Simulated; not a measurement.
# Al5Cu: what a guessed cell relaxes into, part 2 of 3

Where does this trial cell of Al5Cu go when cell and atoms are let free?

DFT PBE, scalar-relativistic, plane waves, PAW.

### Step 3. A loose first relaxation

File input.yaml:

```yaml
crystal:
  lattice:
    - [2.80770921, 0.0, 0.0]
    - [-1.4038546, 2.4315475, 0.0]
    - [0.0, 0.0, 13.3113749]
  atoms:
    - { symbol: Al, position: [0.33333333, 0.66666667, 0.66666667] }
    - { symbol: Al, position: [0.33333333, 0.66666667, 0.0] }
    - { symbol: Al, position: [0.33333333, 0.66666667, 0.33333333] }
    - { symbol: Al, position: [0.66666667, 0.33333333, 0.83333333] }
    - { symbol: Al, position: [0.66666667, 0.33333333, 0.16666667] }
    - { symbol: Cu, position: [0.66666667, 0.33333333, 0.5] }
basis:
  ecutwfc: 420
kpoints:
  mp_grid: { grid: [6, 6, 2] }
hamiltonian:
  xc: pbe
scf:
  occupations: { method: gaussian, width: 0.1 }
  lower_state_search: "off"
output:
  forces: true
  stress: true
  eigenvalues: true
relax:
  adjacent_minimum: "off"
  f_tol: 0.04
  max_steps: 70
  cell: { stress_tol: 0.4 }
```

On the command line:

```console
$ dft run input.yaml --threads 1 --pin off --max-ram 2560MiB --backend cpu --events-out ev --progress --plain --runs-dir out
```

Output:

```text
Warning: RAYON_NUM_THREADS=1 ignored (pool sized by the plan → 1); use --threads N
Engine: dft, aarch64-unknown-linux-gnu
Pseudopotentials: kind: paw
Pseudopotential: Al, paw, valence charge 3, recommended cutoff 420 eV (normal), Al.paw
Pseudopotential: Cu, paw, valence charge 19, recommended cutoff 420 eV (normal), Cu.paw
Functional definition: PBE
  parameter kappa = 0.804
  parameter beta = 0.06672455060314922
  exchange = pbe_x(kappa = kappa, mu = beta*pi^2/3)
  correlation = pbe_c(beta = beta)
Crystal: 6 atoms, lattice volume = 90.878 Å³
Basis set: ecut = 420 eV, 1797 PW (Γ), exchange–correlation on 40×40×180 points (8 copies of the dense FFT grid, shifted against one another)
Bands: 23, of which v1, the nominal top of the filled ones, is band 17 counted from 1 (16 counted from 0)
Symmetry: 12 space group operations
Space group: P-6m2 (ITA 187), of the structure as read, at distance tolerance 4.5e-5 Å
k-points: 14 of 72 (time reversal used)
Non-local potential: Al, projectors of the file, l = 0: 2, l = 1: 2, l = 2: 1
Non-local potential: Cu, projectors of the file, l = 0: 3, l = 1: 2, l = 2: 3, l = 3: 1
PAW form: soft (Blöchl's): semilocal exchange-correlation on the pseudo side does not see the compensation charge
PAW one-centre angular grid: Al, 110 points (default); XC on 64 Gauss nodes
PAW one-centre angular grid: Cu, 590 points (default); XC on 64 Gauss nodes
Initial density: superposition of atomic densities (neutral atoms: chi_scale 0, normalization atom), corrected by the library's trained network
Initial wavefunctions: pseudopotential atomic-orbital guess
Functional: x = pbe(κ = 0.804, μ = 0.2195149727645171), c = pbe(β = 0.06672455060314922)
SCF iter   1: F=—  HF=-9312.561743 eV  |F-HF|=—  |Δ(HF+E_count)|=         —  Δρ=3.29e-3  dr2=3.89e-2  ethr=1.77e-3  ⟨swp⟩=7.8  Hψ=1784  notcnv=0  defer=1
preconditioner: auto → none  [metal: Δε(μ)=0.036 eV  Ē_g=7.108 eV  σ=0.100 eV  W_gap=0.20  n_scr=8 (ndim 8)  ℏωp=19.9 eV  f_vac=0.000  D(μ)=3.75/eV (n_scr^D=28)  sad-step TF]
SCF iter   2: F=—  HF=-9312.559411 eV  |F-HF|=—  |Δ(HF+E_count)|=   2.33e-3  Δρ=2.56e-3  dr2=2.77e-2  ethr=1.14e-4  ⟨swp⟩=1.0  Hψ=434  notcnv=0  defer=1
SCF iter   3: F=—  HF=-9312.557949 eV  |F-HF|=—  |Δ(HF+E_count)|=   1.46e-3  Δρ=9.67e-4  dr2=2.92e-2  ethr=8.15e-5  ⟨swp⟩=1.5  Hψ=333  notcnv=0  defer=1
SCF iter   4: F=—  HF=-9312.556604 eV  |F-HF|=—  |Δ(HF+E_count)|=   1.35e-3  Δρ=6.46e-4  dr2=2.83e-4  ethr=8.15e-5  ⟨swp⟩=1.3  Hψ=319  notcnv=0  defer=1
SCF iter   5: F=—  HF=-9312.556546 eV  |F-HF|=—  |Δ(HF+E_count)|=   5.72e-5  Δρ=1.42e-4  dr2=4.49e-5  ethr=8.31e-7  ⟨swp⟩=2.1  Hψ=434  notcnv=0  defer=1
SCF iter   6: F=—  HF=-9312.556510 eV  |F-HF|=—  |Δ(HF+E_count)|=   3.68e-5  Δρ=5.24e-5  dr2=1.78e-5  ethr=1.32e-7  ⟨swp⟩=2.2  Hψ=431  notcnv=0  defer=1
SCF iter   7: F=—  HF=-9312.556508 eV  |F-HF|=—  |Δ(HF+E_count)|=   1.48e-6  Δρ=1.74e-5  dr2=1.25e-6  ethr=5.24e-8  ⟨swp⟩=1.6  Hψ=349  notcnv=0  defer=1
SCF iter   8: F=-9312.556508 eV  HF=-9312.556508 eV  |F-HF|=1.64e-11  |Δ(HF+E_count)|=   1.02e-7  Δρ=3.94e-6  dr2=8.82e-9  ethr=2.94e-10  ⟨swp⟩=7.9  Hψ=1366  notcnv=0
SCF 1 converged in 8 iterations: F = -9312.556508 eV  dr2 = 8.82e-9
relax step   1: F+E_penalty+E_count = -9312.55650794 eV  Δ(F+E_penalty+E_count) = +0.000e0 eV  max|allowed force component| = 8.818e-1 eV/Å  Δτ_max = 0.0000 Å  P = +3.816 GPa  Ω = 90.878 Å³  (8 SCF iters, dr2 threshold 1.00e-7 eV, accepted)
Crystal: 6 atoms, lattice volume = 94.697 Å³
Basis set: ecut = 420 eV, 1857 PW (Γ), exchange–correlation on 40×40×180 points (8 copies of the dense FFT grid, shifted against one another)
Initial density: handed on by an earlier stage of this run
Initial wavefunctions: those handed on with the density
SCF iter   1: F=—  HF=-9312.982500 eV  |F-HF|=—  |Δ(HF+E_count)|=         —  Δρ=1.40e-2  dr2=3.27e0  ethr=3.10e-3  ⟨swp⟩=8.6  Hψ=1706  notcnv=0
preconditioner: auto → none  [metal: Δε(μ)=0.057 eV  Ē_g=7.314 eV  σ=0.100 eV  W_gap=0.31  n_scr=8 (ndim 8)  ℏωp=19.5 eV  f_vac=0.000  D(μ)=3.54/eV (n_scr^D=28)]
SCF iter   2: F=—  HF=-9313.040432 eV  |F-HF|=—  |Δ(HF+E_count)|=   5.79e-2  Δρ=1.19e-2  dr2=3.96e0  ethr=3.10e-3  ⟨swp⟩=2.6  Hψ=496  notcnv=0  defer=12
SCF iter   3: F=—  HF=-9312.828122 eV  |F-HF|=—  |Δ(HF+E_count)|=   2.12e-1  Δρ=3.76e-3  dr2=1.41e-1  ethr=3.10e-3  ⟨swp⟩=1.8  Hψ=439  notcnv=0  defer=5
SCF iter   4: F=—  HF=-9312.818587 eV  |F-HF|=—  |Δ(HF+E_count)|=   9.54e-3  Δρ=1.41e-3  dr2=3.11e-3  ethr=4.15e-4  ⟨swp⟩=1.2  Hψ=336  notcnv=0  defer=11
SCF iter   5: F=—  HF=-9312.818061 eV  |F-HF|=—  |Δ(HF+E_count)|=   5.27e-4  Δρ=3.40e-4  dr2=3.05e-4  ethr=9.16e-6  ⟨swp⟩=1.9  Hψ=370  notcnv=0  defer=11
SCF iter   6: F=—  HF=-9312.818006 eV  |F-HF|=—  |Δ(HF+E_count)|=   5.46e-5  Δρ=1.73e-4  dr2=2.92e-5  ethr=8.98e-7  ⟨swp⟩=2.0  Hψ=446  notcnv=0  defer=13
SCF iter   7: F=—  HF=-9312.818004 eV  |F-HF|=—  |Δ(HF+E_count)|=   2.07e-6  Δρ=4.65e-5  dr2=1.40e-5  ethr=8.59e-8  ⟨swp⟩=2.0  Hψ=449  notcnv=0  defer=13
SCF iter   8: F=—  HF=-9312.818002 eV  |F-HF|=—  |Δ(HF+E_count)|=   1.67e-6  Δρ=1.87e-5  dr2=2.36e-6  ethr=4.13e-8  ⟨swp⟩=1.2  Hψ=317  notcnv=0  defer=13
SCF iter   9: F=-9312.818002 eV  HF=-9312.818002 eV  |F-HF|=9.37e-9  |Δ(HF+E_count)|=   3.03e-7  Δρ=1.94e-6  dr2=1.20e-8  ethr=1.76e-9  ⟨swp⟩=9.2  Hψ=1561  notcnv=0
SCF 2 converged in 9 iterations: F = -9312.818002 eV  dr2 = 1.20e-8
relax step   2: F+E_penalty+E_count = -9312.81800190 eV  Δ(F+E_penalty+E_count) = -2.615e-1 eV  max|allowed force component| = 8.060e-2 eV/Å  Δτ_max = 0.1932 Å  P = +0.120 GPa  Ω = 94.697 Å³  energy of the carried Pulay correction = -1.780e-3 eV  (9 SCF iters, dr2 threshold 6.00e-7 eV, accepted)
Crystal: 6 atoms, lattice volume = 94.831 Å³
iter 1 solved again at ethr=1.00e-5 eV; its pass at ethr=3.10e-3 eV (dr2=3.41e-3 eV) is discarded
SCF iter   1: F=—  HF=-9312.826377 eV  |F-HF|=—  |Δ(HF+E_count)|=         —  Δρ=1.14e-3  dr2=3.61e-3  ethr=1.00e-5  ⟨swp⟩=2.4  Hψ=1957  notcnv=0
preconditioner: auto → none  [metal: Δε(μ)=0.051 eV  Ē_g=7.128 eV  σ=0.100 eV  W_gap=0.28  n_scr=8 (ndim 8)  ℏωp=19.4 eV  f_vac=0.000  D(μ)=2.61/eV (n_scr^D=8)]
SCF iter   2: F=—  HF=-9312.826232 eV  |F-HF|=—  |Δ(HF+E_count)|=   1.45e-4  Δρ=8.47e-4  dr2=3.41e-3  ethr=1.00e-5  ⟨swp⟩=2.0  Hψ=460  notcnv=0
SCF iter   3: F=—  HF=-9312.825875 eV  |F-HF|=—  |Δ(HF+E_count)|=   3.56e-4  Δρ=3.93e-4  dr2=4.43e-4  ethr=1.00e-5  ⟨swp⟩=2.1  Hψ=425  notcnv=0
SCF iter   4: F=—  HF=-9312.825881 eV  |F-HF|=—  |Δ(HF+E_count)|=   5.51e-6  Δρ=1.73e-4  dr2=1.21e-4  ethr=1.30e-6  ⟨swp⟩=1.4  Hψ=344  notcnv=0
SCF iter   5: F=—  HF=-9312.825867 eV  |F-HF|=—  |Δ(HF+E_count)|=   1.41e-5  Δρ=5.28e-5  dr2=3.73e-6  ethr=3.55e-7  ⟨swp⟩=1.2  Hψ=341  notcnv=0
SCF iter   6: F=-9312.825866 eV  HF=-9312.825866 eV  |F-HF|=6.95e-9  |Δ(HF+E_count)|=   2.10e-7  Δρ=1.32e-5  dr2=1.17e-7  ethr=1.76e-9  ⟨swp⟩=6.0  Hψ=1372  notcnv=0
SCF 3 converged in 6 iterations: F = -9312.825866 eV  dr2 = 1.17e-7
relax step   3: F+E_penalty+E_count = -9312.82586644 eV  Δ(F+E_penalty+E_count) = -7.865e-3 eV  max|allowed force component| = 1.604e-2 eV/Å  Δτ_max = 0.0157 Å  P = +0.106 GPa  Ω = 94.831 Å³  energy of the carried Pulay correction = -1.841e-3 eV  (6 SCF iters, dr2 threshold 6.00e-7 eV, accepted)
Crystal: 6 atoms, lattice volume = 95.432 Å³
Basis set: ecut = 420 eV, 1855 PW (Γ), exchange–correlation on 40×40×180 points (8 copies of the dense FFT grid, shifted against one another)
iter 1 solved again at ethr=6.08e-4 eV; its pass at ethr=3.10e-3 eV (dr2=2.07e-1 eV) is discarded
SCF iter   1: F=—  HF=-9312.780168 eV  |F-HF|=—  |Δ(HF+E_count)|=         —  Δρ=4.70e-3  dr2=2.07e-1  ethr=6.08e-4  ⟨swp⟩=1.1  Hψ=2091  notcnv=0
preconditioner: auto → none  [metal: Δε(μ)=0.053 eV  Ē_g=7.194 eV  σ=0.100 eV  W_gap=0.29  n_scr=8 (ndim 8)  ℏωp=19.4 eV  f_vac=0.000  D(μ)=3.22/eV (n_scr^D=10)]
SCF iter   2: F=—  HF=-9312.779950 eV  |F-HF|=—  |Δ(HF+E_count)|=   2.18e-4  Δρ=3.59e-3  dr2=2.40e-1  ethr=6.08e-4  ⟨swp⟩=2.4  Hψ=442  notcnv=0
SCF iter   3: F=—  HF=-9312.764184 eV  |F-HF|=—  |Δ(HF+E_count)|=   1.58e-2  Δρ=1.54e-3  dr2=6.99e-3  ethr=6.08e-4  ⟨swp⟩=1.1  Hψ=435  notcnv=0  defer=2
SCF iter   4: F=—  HF=-9312.763447 eV  |F-HF|=—  |Δ(HF+E_count)|=   7.37e-4  Δρ=6.29e-4  dr2=5.89e-4  ethr=2.06e-5  ⟨swp⟩=2.1  Hψ=410  notcnv=0  defer=2
SCF iter   5: F=—  HF=-9312.763456 eV  |F-HF|=—  |Δ(HF+E_count)|=   8.96e-6  Δρ=1.37e-4  dr2=2.51e-5  ethr=1.73e-6  ⟨swp⟩=2.2  Hψ=420  notcnv=0  defer=2
SCF iter   6: F=—  HF=-9312.763453 eV  |F-HF|=—  |Δ(HF+E_count)|=   2.86e-6  Δρ=8.59e-5  dr2=6.07e-6  ethr=7.39e-8  ⟨swp⟩=2.0  Hψ=449  notcnv=0  defer=2
SCF iter   7: F=-9312.763452 eV  HF=-9312.763452 eV  |F-HF|=1.53e-7  |Δ(HF+E_count)|=   6.64e-7  Δρ=2.01e-5  dr2=3.29e-7  ethr=1.76e-9  ⟨swp⟩=8.3  Hψ=1793  notcnv=0
SCF 4 converged in 7 iterations: F = -9312.763452 eV  dr2 = 3.29e-7
relax step   4: F+E_penalty+E_count = -9312.76345224 eV  Δ(F+E_penalty+E_count) = +6.241e-2 eV  max|allowed force component| = 1.322e-1 eV/Å  Δτ_max = 0.0467 Å  P = -0.022 GPa  Ω = 95.432 Å³  energy of the carried Pulay correction = -2.114e-3 eV  (7 SCF iters, dr2 threshold 6.00e-7 eV, rejected (line search))
Crystal: 6 atoms, lattice volume = 95.100 Å³
Basis set: ecut = 420 eV, 1881 PW (Γ), exchange–correlation on 40×40×180 points (8 copies of the dense FFT grid, shifted against one another)
iter 1 solved again at ethr=4.76e-4 eV; its pass at ethr=3.10e-3 eV (dr2=1.62e-1 eV) is discarded
SCF iter   1: F=—  HF=-9312.839335 eV  |F-HF|=—  |Δ(HF+E_count)|=         —  Δρ=3.78e-3  dr2=1.61e-1  ethr=4.76e-4  ⟨swp⟩=1.1  Hψ=2032  notcnv=0
preconditioner: auto → none  [insulator: Δε(μ)=0.112 eV  Ē_g=7.063 eV  σ=0.100 eV  W_gap=0.55  n_scr=8 (ndim 8)  ℏωp=19.4 eV  f_vac=0.000  D(μ)=1.78/eV (n_scr^D=6)  ε∞_Penn≈8.6]
SCF iter   2: F=—  HF=-9312.838437 eV  |F-HF|=—  |Δ(HF+E_count)|=   8.98e-4  Δρ=3.59e-3  dr2=1.65e-1  ethr=4.74e-4  ⟨swp⟩=2.2  Hψ=445  notcnv=0
SCF iter   3: F=—  HF=-9312.827885 eV  |F-HF|=—  |Δ(HF+E_count)|=   1.06e-2  Δρ=1.21e-3  dr2=8.43e-3  ethr=4.74e-4  ⟨swp⟩=1.1  Hψ=414  notcnv=0  defer=1
SCF iter   4: F=—  HF=-9312.827299 eV  |F-HF|=—  |Δ(HF+E_count)|=   5.87e-4  Δρ=4.95e-4  dr2=3.38e-4  ethr=2.48e-5  ⟨swp⟩=1.1  Hψ=327  notcnv=0  defer=1
SCF iter   5: F=—  HF=-9312.827247 eV  |F-HF|=—  |Δ(HF+E_count)|=   5.17e-5  Δρ=1.66e-4  dr2=2.83e-5  ethr=9.93e-7  ⟨swp⟩=1.7  Hψ=378  notcnv=0  defer=1
SCF iter   6: F=—  HF=-9312.827285 eV  |F-HF|=—  |Δ(HF+E_count)|=   3.79e-5  Δρ=4.87e-5  dr2=1.31e-6  ethr=8.31e-8  ⟨swp⟩=2.0  Hψ=428  notcnv=0  defer=1
SCF iter   7: F=—  HF=-9312.827306 eV  |F-HF|=—  |Δ(HF+E_count)|=   2.15e-5  Δρ=1.66e-5  dr2=1.61e-7  ethr=3.84e-9  ⟨swp⟩=2.1  Hψ=425  notcnv=0  defer=1
SCF iter   8: F=-9312.827306 eV  HF=-9312.827306 eV  |F-HF|=5.64e-11  |Δ(HF+E_count)|=   1.78e-8  Δρ=2.67e-6  dr2=3.73e-9  ethr=1.13e-11  ⟨swp⟩=6.3  Hψ=1684  notcnv=0
SCF 5 converged in 8 iterations: F = -9312.827306 eV  dr2 = 3.73e-9
relax step   5: F+E_penalty+E_count = -9312.82730640 eV  Δ(F+E_penalty+E_count) = -1.440e-3 eV  max|allowed force component| = 3.403e-2 eV/Å  Δτ_max = 0.0066 Å  P = -0.108 GPa  Ω = 95.100 Å³  energy of the carried Pulay correction = -1.963e-3 eV  (8 SCF iters, accepted)
Crystal: 6 atoms, lattice volume = 94.975 Å³
iter 1 solved again at ethr=4.93e-6 eV; its pass at ethr=3.10e-3 eV (dr2=1.68e-3 eV) is discarded
SCF iter   1: F=—  HF=-9312.829070 eV  |F-HF|=—  |Δ(HF+E_count)|=         —  Δρ=4.97e-4  dr2=1.62e-3  ethr=4.93e-6  ⟨swp⟩=2.3  Hψ=1838  notcnv=0
preconditioner: auto → none  [metal: Δε(μ)=0.073 eV  Ē_g=7.113 eV  σ=0.100 eV  W_gap=0.38  n_scr=8 (ndim 8)  ℏωp=19.4 eV  f_vac=0.000  D(μ)=2.19/eV (n_scr^D=8)]
SCF iter   2: F=—  HF=-9312.829001 eV  |F-HF|=—  |Δ(HF+E_count)|=   6.90e-5  Δρ=3.45e-4  dr2=1.01e-3  ethr=4.77e-6  ⟨swp⟩=1.9  Hψ=408  notcnv=0
SCF iter   3: F=—  HF=-9312.828919 eV  |F-HF|=—  |Δ(HF+E_count)|=   8.17e-5  Δρ=1.65e-4  dr2=1.40e-4  ethr=2.97e-6  ⟨swp⟩=1.9  Hψ=399  notcnv=0
SCF iter   4: F=—  HF=-9312.828954 eV  |F-HF|=—  |Δ(HF+E_count)|=   3.43e-5  Δρ=6.32e-5  dr2=8.47e-6  ethr=4.13e-7  ⟨swp⟩=1.4  Hψ=341  notcnv=0
iter 5 did not close the SCF: its close was put off for the readings that it lacked (scf_convergence_deferred on its scf_iter line)
SCF iter   5: F=-9312.828952 eV  HF=-9312.828952 eV  |F-HF|=1.92e-7  |Δ(HF+E_count)|=   1.57e-6  Δρ=2.36e-5  dr2=4.83e-7  ethr=2.49e-8  ⟨swp⟩=1.5  Hψ=355  notcnv=0
SCF iter   6: F=-9312.828952 eV  HF=-9312.828952 eV  |F-HF|=1.81e-9  |Δ(HF+E_count)|=   9.03e-8  Δρ=5.86e-6  dr2=1.92e-8  ethr=1.42e-9  ⟨swp⟩=4.2  Hψ=1174  notcnv=0
SCF 6 converged in 6 iterations: F = -9312.828952 eV  dr2 = 1.92e-8
relax step   6: F+E_penalty+E_count = -9312.82895199 eV  Δ(F+E_penalty+E_count) = -1.646e-3 eV  max|allowed force component| = 1.381e-2 eV/Å  Δτ_max = 0.0035 Å  P = -0.006 GPa  Ω = 94.975 Å³  energy of the carried Pulay correction = -1.907e-3 eV  (6 SCF iters, dr2 threshold 6.00e-7 eV, accepted)
Initial wavefunctions: pseudopotential atomic-orbital guess (no wavefunctions were taken with the density)
iter 1 solved again at ethr=2.39e-7 eV; its pass at ethr=3.10e-3 eV (dr2=8.13e-5 eV) is discarded
SCF iter   1: F=—  HF=-9312.830817 eV  |F-HF|=—  |Δ(HF+E_count)|=         —  Δρ=3.84e-4  dr2=3.31e-6  ethr=2.39e-7  ⟨swp⟩=3.0  Hψ=2537  notcnv=0
preconditioner: auto → none  [metal: Δε(μ)=0.073 eV  Ē_g=7.120 eV  σ=0.100 eV  W_gap=0.38  n_scr=8 (ndim 8)  ℏωp=19.4 eV  f_vac=0.000  D(μ)=2.27/eV (n_scr^D=8)]
SCF iter   2: F=—  HF=-9312.831111 eV  |F-HF|=—  |Δ(HF+E_count)|=   2.94e-4  Δρ=1.92e-4  dr2=1.01e-6  ethr=9.74e-9  ⟨swp⟩=2.6  Hψ=495  notcnv=0
SCF iter   3: F=—  HF=-9312.831193 eV  |F-HF|=—  |Δ(HF+E_count)|=   8.24e-5  Δρ=2.99e-5  dr2=2.59e-6  ethr=2.98e-9  ⟨swp⟩=1.5  Hψ=349  notcnv=0  recentre
SCF iter   4: F=—  HF=-9312.831195 eV  |F-HF|=—  |Δ(HF+E_count)|=   1.53e-6  Δρ=5.52e-6  dr2=8.90e-8  ethr=2.98e-9  ⟨swp⟩=1.4  Hψ=346  notcnv=0
SCF iter   5: F=—  HF=-9312.831195 eV  |F-HF|=—  |Δ(HF+E_count)|=   3.97e-9  Δρ=1.44e-6  dr2=5.02e-9  ethr=2.62e-10  ⟨swp⟩=2.1  Hψ=409  notcnv=0
SCF iter   6: F=-9312.831195 eV  HF=-9312.831195 eV  |F-HF|=1.80e-10  |Δ(HF+E_count)|=  3.42e-10  Δρ=5.09e-7  dr2=3.51e-10  ethr=1.13e-11  ⟨swp⟩=5.2  Hψ=1067  notcnv=0
SCF 7 converged in 6 iterations: F = -9312.831195 eV  dr2 = 3.51e-10
relax step   7: F+E_penalty+E_count = -9312.83119492 eV  Δ(F+E_penalty+E_count) = -2.243e-3 eV  max|allowed force component| = 1.378e-2 eV/Å  Δτ_max = 0.0000 Å  P = +0.023 GPa  Ω = 94.975 Å³  stress off target by 5.99e-2 GPa  SCF on the basis re-selected at this cell (its energy is not comparable with the rows above)  (6 SCF iters)
basis re-selected at this cell: Δ(F+E_penalty+E_count) = -2.243e-3 eV, ΔP = +0.030 GPa vs the last step (what re-selecting the basis moved, of the pressure what is left beyond the Pulay correction that the steps carried, after the strain that the cell walked since its last selection, with what the two solves' SCF thresholds leave and, on support functions, any second-order correction that the steps lacked; it is no measure of the basis error at this ecutwfc). This SCF's stress stands 5.99e-2 GPa from its target on what of the cell is left free (relax.cell.stress_tol is 4.00e-1 GPa) and its largest allowed force component is 1.38e-2 eV/Å (relax.f_tol is 4.00e-2 eV/Å): within both
SCF converged after 6 iterations
Free energy (F): -9312.831195 eV
Harris-Foulkes:  -9312.831195 eV  (|F-HF|=1.80e-10)
Internal energy: -9312.819842 eV  (E = F + TS)
E sigma→0 (E₀):  -9312.825519 eV
Entropy (-TS):   -0.011353 eV (-1.892 meV/atom)
Fermi energy:    9.063898 eV
--- Per-component energies (eV) ---
  E_band       = -450.680568
  E_kinetic    = 412.801288
  E_local      = -11052.925020  (includes V_loc(G=0)·N_el)
  E_nonlocal   = 441.861207
  E_hartree    = 5239.047019
  E_xc         = -287.975255
  E_vxc        = -259.962276  (∫ρ·V_xc dr)
  E_paw        = -3999.738760  (= ΣΔE_a)
  E_vpaw       = -470.551159  (= ΣTr[D̂ρ^β])
  E_aug_tail   = 0.000252  (compensation charges beyond the density's cutoff)
  E_ewald      = -65.890575
  E_smearing   = -0.011353  (= −TS)
  E_closure    = -0.000000  (closes the sum)
  Σ components = -9312.831195   (vs F -9312.831195, Δ=0.00e0)
--- Forces (eV/Å), atoms counted from 1 ---
  atom   1  Al    -0.00000000    -0.00000000     0.01378084
  atom   2  Al     0.00000000     0.00000000    -0.00000000
  atom   3  Al    -0.00000000    -0.00000000    -0.01378084
  atom   4  Al     0.00000000    -0.00000000    -0.01314482
  atom   5  Al     0.00000000    -0.00000000     0.01314482
  atom   6  Cu     0.00000000     0.00000000    -0.00000000
  max |Σ_I F_I| component: 7.05e-17 eV/Å
--- Stress (GPa, compression-positive) ---
        0.059907       0.000000      -0.000000
        0.000000       0.059907       0.000000
       -0.000000       0.000000      -0.049837
  P = ⅓ Tr σ = 0.0233 GPa (0.233 kbar)
--- Band table (eV; the first three rows and the last of 14) ---
  k-point 0: bands = ["-104.2705", "-61.7518", "-61.5722", "-61.5722", "-1.9694", "-1.3299", "-0.9042", "1.1917", "1.5579", "4.4799", "5.1158", "5.5916", "5.5916", "5.8524", "5.8524", "6.3932", "10.7354", "11.5779", "17.3709", "18.0851", "19.7136", "19.7136", "20.1213"]
  k-point 1: bands = ["-104.2705", "-61.7518", "-61.5722", "-61.5722", "-1.8209", "-1.7105", "-0.2468", "0.1457", "2.9858", "3.2446", "5.0404", "5.5916", "5.5916", "5.8524", "5.8524", "7.7393", "8.7899", "13.9775", "14.7063", "19.7945", "19.7945", "19.9701", "19.9701"]
  k-point 2: bands = ["-104.2701", "-61.7512", "-61.5773", "-61.5735", "-1.3009", "-0.6727", "-0.2364", "1.8076", "2.2214", "4.7877", "5.2202", "5.4663", "5.7748", "5.8037", "6.2697", "6.8428", "11.3876", "12.0682", "14.1300", "14.6533", "15.4541", "16.9818", "17.0593"]
  k-point 13: bands = ["-104.2687", "-61.7493", "-61.5866", "-61.5865", "4.7596", "4.7706", "4.8256", "4.8339", "5.1863", "5.8915", "5.9207", "6.2657", "6.3218", "6.6826", "6.8399", "6.8712", "8.0003", "8.4982", "8.5439", "8.5460", "8.8673", "10.8405", "10.8722"]
--- Relaxed structure (6 steps of the walk, 5 accepted, 1 SCFs on fresh bases) ---
  F+E_penalty+E_count = -9312.83119492 eV   max|allowed force component| = 1.378e-2 eV/Å   (the final SCF, on the basis selected at the relaxed cell)
  cell:  # Å, volume = 94.9752 Å³
    - [2.8607094576411987, -2.9412436137455526e-9, -1.3298671369055957e-18]
    - [-1.4303547262734075, 2.477447064634303, 6.649335672686849e-19]
    - [-6.304912193848826e-18, 4.181629590126615e-32, 13.400837839978204]
  atoms:
    - { symbol: Al, position: [0.33333333333333326, 0.6666666666666666, 0.6507417783567897] }
    - { symbol: Al, position: [0.33333333333333326, 0.6666666666666666, 2.714976678793627e-21] }
    - { symbol: Al, position: [0.33333333333333326, 0.6666666666666666, 0.3492582216432103] }
    - { symbol: Al, position: [0.6666666666666665, 0.33333333333333337, 0.8227866014922837] }
    - { symbol: Al, position: [0.6666666666666665, 0.33333333333333337, 0.17721339850771636] }
    - { symbol: Cu, position: [0.6666666666666665, 0.33333333333333337, 0.5] }
```

Wall time 20 s (1 thread of Arm Neoverse V2, shared host); peak memory 0.32 GiB.

Step by step:

| step | energy from step 1 (eV/cell) | largest force component (eV/Å) | pressure (GPa) | volume (Å³) |
| --- | --- | --- | --- | --- |
| 1 | 0.0000 | 0.8818 | 3.82 | 90.88 |
| 2 | -0.2615 | 0.0806 | 0.12 | 94.70 |
| 3 | -0.2694 | 0.0160 | 0.11 | 94.83 |
| 4 | -0.2069 | 0.1322 | -0.02 | 95.43 |
| 5 | -0.2708 | 0.0340 | -0.11 | 95.10 |
| 6 | -0.2724 | 0.0138 | -0.01 | 94.98 |
| 7 | -0.2747 | 0.0138 | 0.02 | 94.98 |

Step 1 is the start. Step 7 repeats the geometry before it on a plane-wave basis chosen anew for that cell, so its energy need not be comparable with the rows above. Step 4 was tried and not accepted.

|  | before | after | change |
| --- | --- | --- | --- |
| a (Å) | 2.808 | 2.861 | +1.9 % |
| b (Å) | 2.808 | 2.861 | +1.9 % |
| c (Å) | 13.311 | 13.401 | +0.7 % |
| volume (Å³/atom) | 15.15 | 15.83 | +4.5 % |
| shortest distance (Å) | 2.748 | 2.609 | -5.0 % |
| space group (0.01 Å) | P-6m2 | P-6m2 | same |

The run keeps the 12 symmetry operations of the start, so it could not have lowered the symmetry.

(Part 2 of 3 ends here.)
